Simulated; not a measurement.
**AlGaH₃N: trial inputs and their diagnosis**

3 inputs were typed for AlGaH₃N. Each is run as it stands; the log then has to tell whether the result can be used.

The runs use an electronic-structure code, Gaussian basis; the settings change from run to run.

## Step 1: The relaxed structure

The geometry comes from an earlier relaxation with PBE0-D4 in a triple-zeta def2 set; it is a stationary point.

6 atoms, charge 0, spin multiplicity 1.

Atoms are counted from 1 here; the program's logs count them from 0.

Bond lengths: N1–Al2 1.780 Å, N1–Ga3 1.892 Å, N1–H4 1.016 Å, Al2–H5 1.586 Å, Al2–H6 1.588 Å. Angles: Al2–N1–Ga3 126.3°, Al2–N1–H4 117.4°, Ga3–N1–H4 116.3°, N1–Al2–H5 122.1°, N1–Al2–H6 115.4°, H5–Al2–H6 122.5°.

## Step 2: Try 1

in.yaml

```yaml
crystal:
  periodic: [false, false, false]
  atoms:
    - {symbol: N, position_ang: [-0.603308, -0.351679, 0.009577]}
    - {symbol: Al, position_ang: [0.951305, 0.395250, -0.352933]}
    - {symbol: Ga, position_ang: [-1.370149, -0.241277, 1.694450]}
    - {symbol: H, position_ang: [-1.363729, -0.781606, -0.660075]}
    - {symbol: H, position_ang: [1.457161, 0.383311, -1.894741]}
    - {symbol: H, position_ang: [1.834774, 1.088938, 0.849817]}
basis:
  gaussian: {orbitals: def2-SVP}
hamiltonian: {xc: {name: r2SCAN}}
relax: {f_tol: 0.0001, max_steps: 1}
output: {forces: true}
```

Launch:

```bash
$ dft run in.yaml --threads 2 --pin off --events-out ev --progress --plain --max-ram 4352MiB
```

Output:

```text
Functional definition: r2SCAN
  name "r2SCAN"
  cite "Furness, Kaplan, Ning, Perdew & Sun, J. Phys. Chem. Lett. 11, 8208 (2020) doi:10.1021/acs.jpclett.0c02405"
  cite "Furness, Kaplan, Ning, Perdew & Sun, J. Phys. Chem. Lett. 11, 9248 (2020) doi:10.1021/acs.jpclett.0c03077"
  parent r2scan
  parameter k0 = 0.174
  parameter k1 = 0.065
  parameter a1 = 4.9479
  exchange = r2scan_x(k0 = k0, k1 = k1, a1 = a1)
  correlation = r2scan_c
894 factors; their error is unknown
mean field evaluation 1: about -60492.7526 eV, gradient 6.8e1 eV
mean field evaluation 2: about -60418.9628 eV, gradient 1.5e2 eV
mean field evaluation 4: about -60502.4485 eV, gradient 6.9e0 eV
mean field evaluation 8: about -60502.6451 eV, gradient 1.3e-1 eV
mean field evaluation 16: about -60502.5980 eV, gradient 9.6e-5 eV
mean field -60502.59797928 eV, -2223.4294656049 hartree, gradient 2.6e-5 eV, S^2 0.000000; 0 other end points of the search recorded, 0 dependent functions left out
the calculation of the forces begins
reference -60502.59799085 eV, -2223.4294660298 hartree; 27, 27 occupied and 52, 52 virtual orbitals, 894 factors
relax step   1: F+E_penalty+E_count = -60502.59797928 eV  Δ(F+E_penalty+E_count) = +0.000e0 eV  max|allowed force component| = 2.283e0 eV/Å  Δτ_max = 0.0000 Å  (27 SCF iters, accepted)
Error: geometry relaxation did not converge after 1 steps: max|allowed force component| = 2.28e0 eV/Å (threshold 1.0e-4). Raise `relax.max_steps` over both its present limit and 1, loosen `relax.f_tol`, or start from a geometry closer to equilibrium. Where this run's directory can be resumed (`checkpoint.write`), a resume goes on for up to `relax.max_steps` more
```

It took 2.6 s on 2 threads of Arm Neoverse V1, shared host.

What is wrong: It stopped unconverged. The relaxation is allowed too few steps for its threshold. The start was also shaken off the relaxed geometry, so there is far to go. Cure: raise relax.max_steps.

## Step 3: Try 2

in.yaml

```yaml
crystal:
  periodic: [true, true, true]
  atoms:
    - {symbol: N, position_ang: [-0.808042, -0.340126, 0.109772]}
    - {symbol: Al, position_ang: [0.796071, 0.272419, -0.357796]}
    - {symbol: Ga, position_ang: [-1.526125, -0.380635, 1.859989]}
    - {symbol: H, position_ang: [-1.402606, -0.705416, -0.628358]}
    - {symbol: H, position_ang: [1.296768, 0.257572, -1.862334]}
    - {symbol: H, position_ang: [1.686033, 0.832186, 0.832627]}
basis:
  gaussian: {orbitals: "6-31G*"}
total_charge: -1
magnetization: {spin_polarized: true, initial_magnetization: 1}
hamiltonian: {xc: {name: revPBE0}, dispersion: d3bjatm, pseudopotentials: {relativity: scalar}}
output: {forces: true}
```

Launched as before.

Output:

```text
Error: YAML parse error: error: line 2 column 3: crystal: missing field `lattice` (a structure is typed as `lattice` and `atoms`, a molecule's as `atoms` in Å alone, or read from a run's directory, `checkpoint`)
 --> <input>:2:3
  |
1 | crystal:
2 |   periodic: [true, true, true]
  |   ^ crystal: missing field `lattice` (a structure is typed as `lattice` and `atoms`, a molecule's as `atoms` in Å alone, or read from a run's directory, `checkpoint`)
3 |   atoms:
4 |     - {symbol: N, position_ang: [-0.808042, -0.340126, 0.109772]}
  |
```

Run time: 0.05 s. Hardware: 2 threads of Arm Neoverse V1, shared host.

What is wrong: Refused before any calculation. The molecule is marked periodic without a cell. It also asks for charge -1 and multiplicity 2, another species or state than the molecule above. To mend it, set periodic to false, or give a lattice, and set charge and spin to those of the species named.

## Step 4: Try 3

in.yaml

```yaml
crystal:
  periodic: [false, false, false]
  atoms:
    - {symbol: N, position_ang: [-1.777692, -0.748277, 0.241498]}
    - {symbol: Al, position_ang: [1.751356, 0.599322, -0.787151]}
    - {symbol: Ga, position_ang: [-3.357474, -0.837397, 4.091976]}
    - {symbol: H, position_ang: [-3.085734, -1.551916, -1.382387]}
    - {symbol: H, position_ang: [2.852890, 0.566657, -4.097135]}
    - {symbol: H, position_ang: [3.709272, 1.830810, 1.831779]}
basis:
  gaussian: {orbitals: STO-3G, fitting: {mean_field: cc-pVTZ-jkfit}}
magnetization: {spin_polarized: true, initial_magnetization: 2}
hamiltonian: {xc: {name: RPBE}, dispersion: d3bjatm}
output: {forces: true}
```

The command is unchanged.

Output:

```text
Functional definition: RPBE
  name "RPBE"
  cite "Hammer, Hansen & Nørskov, Phys. Rev. B 59, 7413 (1999) doi:10.1103/PhysRevB.59.7413"
  cite "Perdew, Burke & Ernzerhof, Phys. Rev. Lett. 77, 3865 (1996) doi:10.1103/PhysRevLett.77.3865"
  parameter kappa = 0.804
  parameter beta = 0.06672455060314922
  exchange = rpbe_x(kappa = kappa, mu = beta*pi^2/3)
  correlation = pbe_c(beta = beta)
497 factors; integrals over basis functions are off by at most 1.7e-2 eV
mean field evaluation 1: about -58501.9668 eV, gradient 7.1e1 eV
mean field evaluation 2: about -59421.1420 eV, gradient 2.1e1 eV
mean field evaluation 4: about -57869.3608 eV, gradient 1.5e2 eV
mean field evaluation 8: about -59443.5166 eV, gradient 8.1e1 eV
mean field evaluation 16: about -59770.9060 eV, gradient 5.6e0 eV
mean field evaluation 32: about -59775.1352 eV, gradient 3.1e-2 eV
mean field evaluation 64: about -59775.1369 eV, gradient 2.4e-3 eV
mean field evaluation 96: about -58484.0667 eV, gradient 7.7e1 eV
mean field evaluation 128: about -59775.0833 eV, gradient 3.9e-1 eV
mean field evaluation 160: about -59775.1365 eV, gradient 4.0e-3 eV
mean field evaluation 192: about -59564.6018 eV, gradient 2.3e1 eV
mean field evaluation 224: about -59775.4722 eV, gradient 3.2e-1 eV
mean field evaluation 256: about -59775.6159 eV, gradient 2.4e-3 eV
mean field evaluation 288: about -59775.6162 eV, gradient 4.3e-3 eV
mean field evaluation 320: about -59772.3124 eV, gradient 1.2e1 eV
mean field evaluation 352: about -59775.6162 eV, gradient 8.0e-3 eV
mean field evaluation 384: about -59775.6163 eV, gradient 1.0e-3 eV
mean field evaluation 416: about -59775.6111 eV, gradient 1.9e-1 eV
mean field evaluation 448: about -59773.5833 eV, gradient 4.2e0 eV
mean field evaluation 480: about -59775.6089 eV, gradient 2.2e-1 eV
mean field evaluation 512: about -59775.5579 eV, gradient 1.5e-1 eV
mean field evaluation 544: about -59775.6159 eV, gradient 2.0e-2 eV
Error: SIGTERM received: run cancelled behind 572 evaluations of the mean field
```

It took 91 s on 2 threads of Arm Neoverse V1, shared host.

**Diagnosis.** The run hit its time limit. The geometry is stretched to more than twice its size. The shortest distance is 2.23 Å (N1–H4), against 1.02 Å in the relaxed molecule. It also asks for charge 0 and multiplicity 3, another species or state than the molecule above. To mend it, use the relaxed coordinates, and set charge and spin to those of the species named.

## Step 5: How the tries ended

| try | level | ended | cause | time |
| --- | --- | --- | --- | --- |
| 1 | r2SCAN/def2-SVP | not converged | the relaxation is allowed too few steps for its threshold | 2.6 s |
| 2 | revPBE0/6-31G* | refused | the molecule is marked periodic without a cell | 0.05 s |
| 3 | RPBE/STO-3G | timeout | the geometry is stretched to more than twice its size | 91 s |

In words: 1 not converged, 1 refused, 1 timeout. A refusal costs next to no computing time.
